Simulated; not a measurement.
# CuNi5: one candidate of a structure search, part 2 of 3

Aim: relax a trial structure of CuNi5 and see where it ends.

DFT PBE, scalar-relativistic, plane waves, PAW. The steps go on from the part before.

### 3 Coarse relaxation

File input.yaml:

```yaml
crystal:
  lattice:
    - [2.45812219, 0.0, 0.0]
    - [0.0, 2.45812219, 0.0]
    - [0.0, 0.0, 10.4289292]
  atoms:
    - { symbol: Cu, position: [0.0, 0.0, 0.5] }
    - { symbol: Ni, position: [0.0, 0.0, 0.83333333], spin: -2.0 }
    - { symbol: Ni, position: [0.5, 0.5, 0.0], spin: -2.0 }
    - { symbol: Ni, position: [0.0, 0.0, 0.16666667], spin: -2.0 }
    - { symbol: Ni, position: [0.5, 0.5, 0.33333333], spin: 2.0 }
    - { symbol: Ni, position: [0.5, 0.5, 0.66666667], spin: -2.0 }
basis:
  ecutwfc: 420
kpoints:
  mp_grid: { grid: [8, 8, 2] }
hamiltonian:
  xc: pbe
scf:
  occupations: { method: gaussian, width: 0.1 }
  lower_state_search: "off"
output:
  forces: true
  stress: true
  eigenvalues: true
  populations: true
magnetization:
  spin_polarized: true
relax:
  adjacent_minimum: "off"
  f_tol: 0.04
  max_steps: 70
  cell: { stress_tol: 0.4 }
```

On the command line:

```sh
$ dft run input.yaml --threads 1 --pin off --max-ram 2560MiB --backend cpu --events-out ev --progress --plain --runs-dir out
```

What it wrote:

```text
Warning: RAYON_NUM_THREADS=1 ignored (pool sized by the plan → 1); use --threads N
Engine: dft, x86_64-unknown-linux-gnu
Pseudopotentials: kind: paw
Pseudopotential: Cu, paw, valence charge 19, recommended cutoff 420 eV (normal), Cu.paw
Pseudopotential: Ni, paw, valence charge 18, recommended cutoff 420 eV (normal), Ni.paw
Functional definition: PBE
  parameter kappa = 0.804
  parameter beta = 0.06672455060314922
  exchange = pbe_x(kappa = kappa, mu = beta*pi^2/3)
  correlation = pbe_c(beta = beta)
Crystal: 6 atoms, lattice volume = 63.015 Å³
Basis set: ecut = 420 eV, 1195 PW (Γ), exchange–correlation on 36×36×144 points (8 copies of the dense FFT grid, shifted against one another)
Bands: 72, of which v1, the nominal top of the filled ones, is band 55 counted from 1 (54 counted from 0)
Symmetry: 8 space group operations
Space group: P4mm (ITA 99), of the structure as read, at distance tolerance 4.0e-5 Å
Magnetic group: BNS 99.163 (UNI 823), of the structure as read, at distance tolerance 4.0e-5 Å
k-points: 30 of 128
Non-local potential: Cu, projectors of the file, l = 0: 3, l = 1: 2, l = 2: 3, l = 3: 1
Non-local potential: Ni, projectors of the file, l = 0: 3, l = 1: 2, l = 2: 3, l = 3: 1
PAW form: soft (Blöchl's): semilocal exchange-correlation on the pseudo side does not see the compensation charge
PAW one-centre angular grid: Cu, 590 points (default); XC on 64 Gauss nodes
PAW one-centre angular grid: Ni, 590 points (default); XC on 64 Gauss nodes
Initial density: superposition of atomic densities (chi_scale 0.1, normalization cell)
Starting moments: Σ|m| = 10 μB on 5 of 6 sites
Initial wavefunctions: pseudopotential atomic-orbital guess
Functional: x = pbe(κ = 0.804, μ = 0.2195149727645171), c = pbe(β = 0.06672455060314922)
SCF iter   1: F=—  HF=-35835.122711 eV  |F-HF|=—  |Δ(HF+E_count)|=         —  Δρ=5.18e-1 (↑5.18e-1 ↓4.33e-1)  dr2=7.10e2  dr2_m=2.86e1  M=-0.572 μB ∫|m|=1.560 μB  β_m=0.30  ethr=3.10e-3  ⟨swp⟩=4.9  Hψ=13414  notcnv=0  defer=134
preconditioner: auto → Kerker (q_TF=auto, 2.989 Å⁻¹)  [metal: Δε(μ)=0.007 eV  Ē_g=12.327 eV  σ=0.100 eV  W_gap=0.04  n_scr=28 (ndim 8)  ℏωp=36.5 eV  f_vac=0.000  D(μ)=4.66/eV (n_scr^D=52)]
spin=Collinear: Kerker preconditioning applied to the charge; magnetization (m = ρ↑ − ρ↓) channel mixes plain (no charge-response kernel on spin).
SCF iter   2: F=—  HF=-35847.198211 eV  |F-HF|=—  |Δ(HF+E_count)|=    1.21e1  Δρ=2.73e-1 (↑2.26e-1 ↓2.73e-1)  dr2=9.67e1  dr2_m=6.11e0  M=-4.093 μB ∫|m|=6.010 μB  β_m=0.30  ethr=3.10e-3  ⟨swp⟩=4.0  Hψ=14206  notcnv=0  defer=605
SCF iter   3: F=—  HF=-35824.784382 eV  |F-HF|=—  |Δ(HF+E_count)|=    2.24e1  Δρ=1.70e-1 (↑1.70e-1 ↓1.61e-1)  dr2=2.22e1  dr2_m=8.19e0  M=-2.057 μB ∫|m|=5.449 μB  β_m=0.30  ethr=3.10e-3  ⟨swp⟩=3.1  Hψ=11019  notcnv=0  defer=568
SCF iter   4: F=—  HF=-35822.729260 eV  |F-HF|=—  |Δ(HF+E_count)|=    2.06e0  Δρ=1.97e-1 (↑9.95e-2 ↓1.97e-1)  dr2=2.68e1  dr2_m=9.58e0  M=-3.833 μB ∫|m|=5.334 μB  β_m=0.30  ethr=3.10e-3  ⟨swp⟩=2.9  Hψ=8996  notcnv=0  defer=530
SCF iter   5: F=—  HF=-35821.734961 eV  |F-HF|=—  |Δ(HF+E_count)|=   9.94e-1  Δρ=1.42e-1 (↑1.17e-1 ↓1.42e-1)  dr2=1.60e0  dr2_m=9.58e0  M=-3.115 μB ∫|m|=5.158 μB  β_m=0.30  ethr=3.10e-3  ⟨swp⟩=2.3  Hψ=8774  notcnv=0  defer=557
SCF iter   6: F=—  HF=-35822.435234 eV  |F-HF|=—  |Δ(HF+E_count)|=   7.00e-1  Δρ=1.09e-1 (↑1.09e-1 ↓9.77e-2)  dr2=5.60e-1  dr2_m=6.04e0  M=-2.593 μB ∫|m|=4.767 μB  β_m=0.30  ethr=1.47e-3  ⟨swp⟩=2.0  Hψ=4914  notcnv=0  defer=540
Mixer restart at iter 6: flushing history
spin-set hold released at iteration 6 (the charge has settled, or the pull on large starting moments outlasts its swing): the magnetisation degrees of freedom join the quasi-Newton model from the next iteration; the mixer history was flushed
SCF iter   7: F=—  HF=-35822.884859 eV  |F-HF|=—  |Δ(HF+E_count)|=   4.50e-1  Δρ=9.50e-2 (↑8.18e-2 ↓9.50e-2)  dr2=3.23e0  dr2_m=4.02e0  M=-2.954 μB ∫|m|=4.455 μB  β_m=0.65  ethr=5.13e-4  ⟨swp⟩=2.2  Hψ=5156  notcnv=0  defer=540
SCF iter   8: F=—  HF=-35824.798810 eV  |F-HF|=—  |Δ(HF+E_count)|=    1.91e0  Δρ=1.92e-1 (↑1.92e-1 ↓1.21e-1)  dr2=6.16e1  dr2_m=4.92e0  M=-0.817 μB ∫|m|=3.826 μB  β_m=0.29  ethr=5.13e-4  ⟨swp⟩=3.1  Hψ=8575  notcnv=0  defer=549  recentre
SCF iter   9: F=—  HF=-35824.068319 eV  |F-HF|=—  |Δ(HF+E_count)|=   7.30e-1  Δρ=1.10e-1 (↑1.10e-1 ↓1.06e-1)  dr2=2.97e1  dr2_m=2.31e0  M=-3.302 μB ∫|m|=4.070 μB  β_m=0.35  ethr=5.13e-4  ⟨swp⟩=3.2  Hψ=8512  notcnv=0  defer=546
SCF iter  10: F=—  HF=-35823.492903 eV  |F-HF|=—  |Δ(HF+E_count)|=   5.75e-1  Δρ=4.24e-2 (↑4.24e-2 ↓1.76e-2)  dr2=2.09e0  dr2_m=3.66e-1  M=-2.422 μB ∫|m|=2.857 μB  β_m=0.51  ethr=5.13e-4  ⟨swp⟩=2.7  Hψ=7294  notcnv=0  defer=564
SCF iter  11: F=—  HF=-35823.504550 eV  |F-HF|=—  |Δ(HF+E_count)|=   1.16e-2  Δρ=3.08e-2 (↑3.08e-2 ↓1.35e-2)  dr2=9.73e-1  dr2_m=1.78e-1  M=-2.458 μB ∫|m|=2.827 μB  β_m=0.60  ethr=5.13e-4  ⟨swp⟩=2.0  Hψ=4727  notcnv=0  defer=566
SCF iter  12: F=—  HF=-35823.612634 eV  |F-HF|=—  |Δ(HF+E_count)|=   1.08e-1  Δρ=5.82e-2 (↑5.82e-2 ↓2.56e-2)  dr2=4.65e0  dr2_m=5.21e-1  M=-2.857 μB ∫|m|=3.149 μB  β_m=0.43  ethr=5.13e-4  ⟨swp⟩=2.2  Hψ=5678  notcnv=0  defer=566  recentre
SCF iter  13: F=—  HF=-35823.974517 eV  |F-HF|=—  |Δ(HF+E_count)|=   3.62e-1  Δρ=1.16e-1 (↑1.16e-1 ↓3.28e-2)  dr2=1.46e1  dr2_m=1.10e0  M=-2.951 μB ∫|m|=3.276 μB  β_m=0.39  ethr=5.13e-4  ⟨swp⟩=2.6  Hψ=7100  notcnv=0  defer=577
SCF iter  14: F=—  HF=-35823.569263 eV  |F-HF|=—  |Δ(HF+E_count)|=   4.05e-1  Δρ=8.26e-3 (↑8.26e-3 ↓5.90e-3)  dr2=4.90e-2  dr2_m=1.31e-2  M=-3.117 μB ∫|m|=3.441 μB  β_m=0.48  ethr=5.13e-4  ⟨swp⟩=2.6  Hψ=7198  notcnv=0  defer=572
SCF iter  15: F=—  HF=-35823.577003 eV  |F-HF|=—  |Δ(HF+E_count)|=   7.74e-3  Δρ=8.20e-3 (↑8.20e-3 ↓4.39e-3)  dr2=5.74e-2  dr2_m=8.95e-3  M=-3.136 μB ∫|m|=3.492 μB  β_m=0.48  ethr=4.50e-5  ⟨swp⟩=1.9  Hψ=5022  notcnv=0  defer=556
SCF iter  16: F=—  HF=-35823.579550 eV  |F-HF|=—  |Δ(HF+E_count)|=   2.55e-3  Δρ=7.54e-3 (↑7.54e-3 ↓3.41e-3)  dr2=5.16e-2  dr2_m=6.08e-3  M=-3.130 μB ∫|m|=3.497 μB  β_m=0.46  ethr=4.50e-5  ⟨swp⟩=2.0  Hψ=6035  notcnv=0  defer=556
SCF iter  17: F=—  HF=-35823.582052 eV  |F-HF|=—  |Δ(HF+E_count)|=   2.50e-3  Δρ=1.27e-2 (↑1.27e-2 ↓3.20e-3)  dr2=2.15e-1  dr2_m=2.04e-2  M=-3.123 μB ∫|m|=3.505 μB  β_m=0.34  ethr=4.50e-5  ⟨swp⟩=2.1  Hψ=5488  notcnv=0  defer=556  recentre
SCF iter  18: F=—  HF=-35823.579871 eV  |F-HF|=—  |Δ(HF+E_count)|=   2.18e-3  Δρ=6.14e-3 (↑6.14e-3 ↓1.77e-3)  dr2=4.41e-2  dr2_m=5.34e-3  M=-3.138 μB ∫|m|=3.526 μB  β_m=0.35  ethr=4.50e-5  ⟨swp⟩=1.5  Hψ=4107  notcnv=0  defer=556
SCF iter  19: F=—  HF=-35823.579662 eV  |F-HF|=—  |Δ(HF+E_count)|=   2.09e-4  Δρ=3.25e-3 (↑3.25e-3 ↓1.48e-3)  dr2=2.04e-2  dr2_m=8.24e-4  M=-3.155 μB ∫|m|=3.554 μB  β_m=0.33  ethr=4.05e-5  ⟨swp⟩=1.0  Hψ=3886  notcnv=0  defer=556
SCF iter  20: F=—  HF=-35823.578954 eV  |F-HF|=—  |Δ(HF+E_count)|=   7.08e-4  Δρ=1.84e-3 (↑1.84e-3 ↓7.22e-4)  dr2=3.41e-3  dr2_m=5.62e-4  M=-3.143 μB ∫|m|=3.545 μB  β_m=0.32  ethr=1.87e-5  ⟨swp⟩=1.0  Hψ=3896  notcnv=0  defer=556
SCF iter  21: F=—  HF=-35823.578980 eV  |F-HF|=—  |Δ(HF+E_count)|=   2.59e-5  Δρ=1.27e-3 (↑1.27e-3 ↓4.80e-4)  dr2=3.10e-3  dr2_m=2.19e-4  M=-3.146 μB ∫|m|=3.548 μB  β_m=0.35  ethr=3.13e-6  ⟨swp⟩=1.0  Hψ=4010  notcnv=0  defer=556
SCF iter  22: F=—  HF=-35823.578979 eV  |F-HF|=—  |Δ(HF+E_count)|=   9.40e-7  Δρ=8.69e-4 (↑8.69e-4 ↓3.00e-4)  dr2=4.58e-4  dr2_m=1.40e-4  M=-3.146 μB ∫|m|=3.547 μB  β_m=0.53  ethr=2.84e-6  ⟨swp⟩=1.0  Hψ=3764  notcnv=0  defer=556
SCF iter  23: F=—  HF=-35823.579005 eV  |F-HF|=—  |Δ(HF+E_count)|=   2.56e-5  Δρ=5.17e-4 (↑5.17e-4 ↓3.00e-4)  dr2=4.44e-4  dr2_m=1.99e-5  M=-3.145 μB ∫|m|=3.547 μB  β_m=0.45  ethr=4.20e-7  ⟨swp⟩=2.1  Hψ=4605  notcnv=0  defer=556
SCF iter  24: F=—  HF=-35823.579002 eV  |F-HF|=—  |Δ(HF+E_count)|=   2.88e-6  Δρ=8.53e-4 (↑8.53e-4 ↓2.23e-4)  dr2=7.63e-4  dr2_m=8.00e-5  M=-3.144 μB ∫|m|=3.547 μB  β_m=0.34  ethr=4.07e-7  ⟨swp⟩=2.0  Hψ=4799  notcnv=0  defer=556
SCF iter  25: F=—  HF=-35823.578996 eV  |F-HF|=—  |Δ(HF+E_count)|=   5.78e-6  Δρ=6.01e-4 (↑6.01e-4 ↓2.22e-4)  dr2=3.55e-4  dr2_m=2.73e-5  M=-3.144 μB ∫|m|=3.547 μB  β_m=0.25  ethr=4.07e-7  ⟨swp⟩=1.1  Hψ=3801  notcnv=0  defer=556
SCF iter  26: F=—  HF=-35823.578979 eV  |F-HF|=—  |Δ(HF+E_count)|=   1.76e-5  Δρ=2.56e-4 (↑2.56e-4 ↓7.75e-5)  dr2=6.11e-5  dr2_m=7.88e-6  M=-3.143 μB ∫|m|=3.547 μB  β_m=0.29  ethr=3.26e-7  ⟨swp⟩=1.0  Hψ=3783  notcnv=0  defer=556
SCF iter  27: F=—  HF=-35823.578979 eV  |F-HF|=—  |Δ(HF+E_count)|=   6.86e-7  Δρ=1.39e-4 (↑1.39e-4 ↓3.68e-5)  dr2=1.97e-5  dr2_m=3.61e-6  M=-3.143 μB ∫|m|=3.547 μB  β_m=0.58  ethr=5.60e-8  ⟨swp⟩=1.0  Hψ=3764  notcnv=0  defer=556
SCF iter  28: F=—  HF=-35823.578981 eV  |F-HF|=—  |Δ(HF+E_count)|=   1.58e-6  Δρ=1.83e-4 (↑1.83e-4 ↓6.53e-5)  dr2=3.30e-5  dr2_m=3.40e-6  M=-3.143 μB ∫|m|=3.548 μB  β_m=0.41  ethr=1.80e-8  ⟨swp⟩=2.0  Hψ=4455  notcnv=0  defer=556
SCF iter  29: F=—  HF=-35823.578979 eV  |F-HF|=—  |Δ(HF+E_count)|=   1.48e-6  Δρ=1.02e-4 (↑1.02e-4 ↓3.19e-5)  dr2=1.56e-5  dr2_m=8.79e-7  M=-3.143 μB ∫|m|=3.548 μB  β_m=0.32  ethr=1.80e-8  ⟨swp⟩=2.0  Hψ=4552  notcnv=0  defer=556
SCF iter  30: F=—  HF=-35823.578979 eV  |F-HF|=—  |Δ(HF+E_count)|=   2.26e-7  Δρ=2.71e-5 (↑2.71e-5 ↓1.51e-5)  dr2=1.02e-6  dr2_m=8.89e-8  M=-3.143 μB ∫|m|=3.548 μB  β_m=0.44  ethr=1.43e-8  ⟨swp⟩=1.0  Hψ=3789  notcnv=0  defer=556
SCF iter  31: F=—  HF=-35823.578979 eV  |F-HF|=—  |Δ(HF+E_count)|=   4.48e-8  Δρ=3.57e-5 (↑3.57e-5 ↓1.23e-5)  dr2=1.35e-6  dr2_m=1.13e-7  M=-3.143 μB ∫|m|=3.548 μB  β_m=0.44  ethr=9.38e-10  ⟨swp⟩=1.0  Hψ=3767  notcnv=0  defer=556
SCF iter  32: F=—  HF=-35823.578979 eV  |F-HF|=—  |Δ(HF+E_count)|=   2.44e-8  Δρ=1.53e-5 (↑1.53e-5 ↓5.93e-6)  dr2=3.21e-7  dr2_m=2.52e-8  M=-3.143 μB ∫|m|=3.548 μB  β_m=0.43  ethr=9.38e-10  ⟨swp⟩=1.0  Hψ=3764  notcnv=0  defer=556
SCF iter  33: F=—  HF=-35823.578979 eV  |F-HF|=—  |Δ(HF+E_count)|=   1.83e-9  Δρ=1.44e-5 (↑1.44e-5 ↓3.07e-6)  dr2=3.91e-7  dr2_m=2.30e-8  M=-3.143 μB ∫|m|=3.548 μB  β_m=0.45  ethr=2.95e-10  ⟨swp⟩=1.0  Hψ=3764  notcnv=0  defer=556
SCF iter  34: F=—  HF=-35823.578979 eV  |F-HF|=—  |Δ(HF+E_count)|=   2.12e-9  Δρ=8.29e-6 (↑8.29e-6 ↓2.19e-6)  dr2=1.08e-7  dr2_m=8.28e-9  M=-3.143 μB ∫|m|=3.548 μB  β_m=0.63  ethr=2.95e-10  ⟨swp⟩=1.0  Hψ=3764  notcnv=0  defer=556
SCF iter  35: F=-35823.578979 eV  HF=-35823.578979 eV  |F-HF|=8.58e-8  |Δ(HF+E_count)|=   1.31e-9  Δρ=8.28e-6 (↑8.28e-6 ↓2.56e-6)  dr2=8.69e-8  dr2_m=5.73e-9  M=-3.143 μB ∫|m|=3.548 μB  ethr=9.17e-11  ⟨swp⟩=9.9  Hψ=18694  notcnv=0
SCF 1 converged in 35 iterations: F = -35823.578979 eV  dr2 = 8.69e-8
relax step   1: F+E_penalty+E_count = -35823.57897899 eV  Δ(F+E_penalty+E_count) = +0.000e0 eV  max|allowed force component| = 4.873e-1 eV/Å  Δτ_max = 0.0000 Å  P = +10.848 GPa  Ω = 63.015 Å³  (35 SCF iters, dr2 threshold 1.00e-7 eV, accepted)
[... 28 lines left out ...]
relax step   2: F+E_penalty+E_count = -35823.66989353 eV  Δ(F+E_penalty+E_count) = -9.091e-2 eV  max|allowed force component| = 3.105e-1 eV/Å  Δτ_max = 0.0188 Å  P = +5.430 GPa  Ω = 64.544 Å³  energy of the carried Pulay correction = -7.757e-4 eV  (17 SCF iters, dr2 threshold 6.00e-7 eV, accepted)
[... 27 lines left out ...]
relax step   3: F+E_penalty+E_count = -35823.70915239 eV  Δ(F+E_penalty+E_count) = -3.926e-2 eV  max|allowed force component| = 7.613e-2 eV/Å  Δτ_max = 0.0292 Å  P = +0.483 GPa  Ω = 66.180 Å³  energy of the carried Pulay correction = -1.586e-3 eV  (19 SCF iters, dr2 threshold 6.00e-7 eV, accepted)
[... 23 lines left out ...]
relax step   4: F+E_penalty+E_count = -35823.71001599 eV  Δ(F+E_penalty+E_count) = -8.636e-4 eV  max|allowed force component| = 4.621e-3 eV/Å  Δτ_max = 0.0093 Å  P = +0.007 GPa  Ω = 66.368 Å³  energy of the carried Pulay correction = -1.677e-3 eV  (16 SCF iters, dr2 threshold 5.96e-7 eV, accepted)
[... 20 lines left out ...]
relax step   5: F+E_penalty+E_count = -35823.71132204 eV  Δ(F+E_penalty+E_count) = -1.306e-3 eV  max|allowed force component| = 4.591e-3 eV/Å  Δτ_max = 0.0000 Å  P = -0.017 GPa  Ω = 66.368 Å³  stress off target by 4.57e-2 GPa  SCF on the basis re-selected at this cell (its energy is not comparable with the rows above)  (13 SCF iters)
basis re-selected at this cell: Δ(F+E_penalty+E_count) = -1.306e-3 eV, ΔP = -0.024 GPa vs the last step (what re-selecting the basis moved, of the pressure what is left beyond the Pulay correction that the steps carried, after the strain that the cell walked since its last selection, with what the two solves' SCF thresholds leave and, on support functions, any second-order correction that the steps lacked; it is no measure of the basis error at this ecutwfc). This SCF's stress stands 4.57e-2 GPa from its target on what of the cell is left free (relax.cell.stress_tol is 4.00e-1 GPa) and its largest allowed force component is 4.59e-3 eV/Å (relax.f_tol is 4.00e-2 eV/Å): within both
SCF converged after 13 iterations
an eigenvalue changed by more than its tolerance at an iteration that met the thresholds in force, so the SCF went on 1 time: the last check found none over its tolerance
Magnetization: -3.2141 μB (52.8929 up, 56.1071 down)
Absolute magnetization: 3.6697 μB (∫|ρ↑−ρ↓|, with the PAW one-centre terms)
Spin contamination: 0.0467 ħ² per cell (⟨S²⟩ above its minimum at these occupations)
Per-site moments (μB) at R_I (Å): [(-0.02130900949882717, 1.033571016098604), (-0.7241657134342472, 1.0186527530717364), (-0.7464359900101931, 1.0259145265010858), (-0.7241686363401041, 1.0186651875207404), (-0.5924338889947377, 1.0186651875207404), (-0.5924407895444567, 1.0186527530717364)]
Free energy (F): -35823.711322 eV
Harris-Foulkes:  -35823.711322 eV  (|F-HF|=8.73e-11)
Internal energy: -35823.660619 eV  (E = F + TS)
E sigma→0 (E₀):  -35823.685971 eV
Entropy (-TS):   -0.050703 eV (-8.450 meV/atom)
Fermi energy:    17.792510 eV
--- Per-component energies (eV) ---
  E_band       = -1787.171594
  E_kinetic    = 1710.118245
  E_local      = -21262.633572  (includes V_loc(G=0)·N_el)
  E_nonlocal   = 3567.203050
  E_hartree    = 8968.219591
  E_xc         = -513.446983
  E_vxc        = -662.169998  (∫ρ·V_xc dr)
  E_paw        = -9810.597471  (= ΣΔE_a)
  E_vpaw       = -3076.131027  (= ΣTr[D̂ρ^β])
  E_aug_tail   = 0.002548  (compensation charges beyond the density's cutoff)
  E_ewald      = -18482.526028
  E_smearing   = -0.050703  (= −TS)
  E_closure    = 0.000000  (closes the sum)
  Σ components = -35823.711322   (vs F -35823.711322, Δ=0.00e0)
--- Forces (eV/Å), atoms counted from 1 ---
  atom   1  Cu     0.00000000     0.00000000     0.00007420
  atom   2  Ni     0.00000000     0.00000000     0.00459147
  atom   3  Ni     0.00000000     0.00000000     0.00008319
  atom   4  Ni    -0.00000000    -0.00000000    -0.00443417
  atom   5  Ni     0.00000000     0.00000000     0.00185194
  atom   6  Ni    -0.00000000    -0.00000000    -0.00216605
  max |Σ_I F_I| component: 5.81e-7 eV/Å
--- Stress (GPa, compression-positive) ---
       -0.045716       0.000000       0.000000
        0.000000      -0.045716       0.000000
        0.000000       0.000000       0.041590
  P = ⅓ Tr σ = -0.0166 GPa (-0.166 kbar)
--- Band table (eV; the first three rows and the last of 60) ---
  k-point 0 ↑: bands = ["-94.6199", "-85.0272", "-85.0164", "-84.9920", "-84.8397", "-84.8397", "-51.9843", "-51.9527", "-51.9527", "-45.4952", "-45.4348", "-45.3876", "-45.3876", "-45.3650", "-45.3650", "-45.3528", "-45.3244", "-45.3244", "-45.2278", "-45.2239", "-45.1885", "-45.1885", "-45.1883", "-45.1883", "8.6831", "10.0285", "10.1236", "12.8748", "13.0597", "13.4389", "13.8893", "14.3912", "14.6926", "15.3869", "15.5101", "15.5101", "15.7508", "15.9130", "16.1148", "16.1180", "16.2457", "16.2457", "16.5424", "16.5424", "16.8278", "16.8434", "16.9037", "17.1400", "17.2161", "17.2384", "17.2384", "17.3130", "17.5723", "17.6206", "17.6206", "17.7674", "17.8635", "18.1178", "18.1178", "20.1392", "26.8951", "32.1950", "32.1950", "33.0670", "33.4587", "34.2440", "34.2440", "34.3798", "34.3798", "36.9785", "37.4655", "37.7335"]
[... 3 lines left out ...]
--- Relaxed structure (4 steps of the walk, 4 accepted, 1 SCFs on fresh bases) ---
  F+E_penalty+E_count = -35823.71132204 eV   max|allowed force component| = 4.591e-3 eV/Å   (the final SCF, on the basis selected at the relaxed cell)
  cell:  # Å, volume = 66.3682 Å³
    - [2.5056267056935853, -2.379350363419417e-34, 1.9257867003925905e-33]
    - [-2.379350363419417e-34, 2.5056267056935853, 0.0]
    - [8.170420996319935e-33, 0.0, 10.571280262817373]
  atoms:
    - { symbol: Cu, position: [1.5996385313093836e-34, -3.2944368572595385e-83, 0.5000003040289426] }
    - { symbol: Ni, position: [1.9913867430586185e-34, -3.2944368572595385e-83, 0.8348911517928488] }
    - { symbol: Ni, position: [0.49999999999999994, 0.49999999999999994, -1.366551111460414e-6] }
    - { symbol: Ni, position: [-3.786899380242624e-34, -8.236092143148846e-84, 0.16510733273864012] }
    - { symbol: Ni, position: [0.49999999999999994, 0.49999999999999994, 0.3278372026175556] }
    - { symbol: Ni, position: [0.49999999999999994, 0.49999999999999994, 0.6721653753731245] }
--- Löwdin populations: 6 sites ---
  site symbol       q [e]    m [muB]
     0     Cu     18.7723    -0.0260
     1     Ni     17.7673    -0.7154
     2     Ni     17.7720    -0.7377
     3     Ni     17.7673    -0.7154
     4     Ni     17.8129    -0.5866
     5     Ni     17.8129    -0.5866
  spilling = 0.011884 (of n_electrons = 109.000000)
```

It took 2.4 min on 1 thread of Intel Xeon Platinum 8488C (Sapphire Rapids), shared host; peak memory 0.55 GiB.

Step by step:

| step | E - E(step 1) (eV/cell) | largest force component (eV/Å) | pressure (GPa) | volume (Å³) |
| --- | --- | --- | --- | --- |
| 1 | 0.0000 | 0.4873 | 10.85 | 63.02 |
| 2 | -0.0909 | 0.3105 | 5.43 | 64.54 |
| 3 | -0.1302 | 0.0761 | 0.48 | 66.18 |
| 4 | -0.1310 | 0.0046 | 0.01 | 66.37 |
| 5 | -0.1323 | 0.0046 | -0.02 | 66.37 |

Step 1 is the start. Step 5 repeats the geometry before it on a plane-wave basis chosen anew for that cell, so its energy need not be comparable with the rows above.

|  | before | after | change |
| --- | --- | --- | --- |
| a (Å) | 2.458 | 2.506 | +1.9 % |
| b (Å) | 2.458 | 2.506 | +1.9 % |
| c (Å) | 10.429 | 10.571 | +1.4 % |
| volume (Å³/atom) | 10.50 | 11.06 | +5.3 % |
| shortest distance (Å) | 2.458 | 2.469 | +0.5 % |
| space group (0.01 Å) | P4/mmm | P4/mmm | same |

Per atom:

| atom | moment in the atom's sphere (μB) | Löwdin electrons |
| --- | --- | --- |
| Cu1 | -0.02 | 18.77 |
| Ni2 | -0.72 | 17.77 |
| Ni3 | -0.75 | 17.77 |
| Ni4 | -0.72 | 17.77 |
| Ni5 | -0.59 | 17.81 |
| Ni6 | -0.59 | 17.81 |

The Löwdin counts miss 1.30 of the 109 electrons, which the atomic orbitals do not span, so they are no charges.

(Continued in part 3 of 3.)
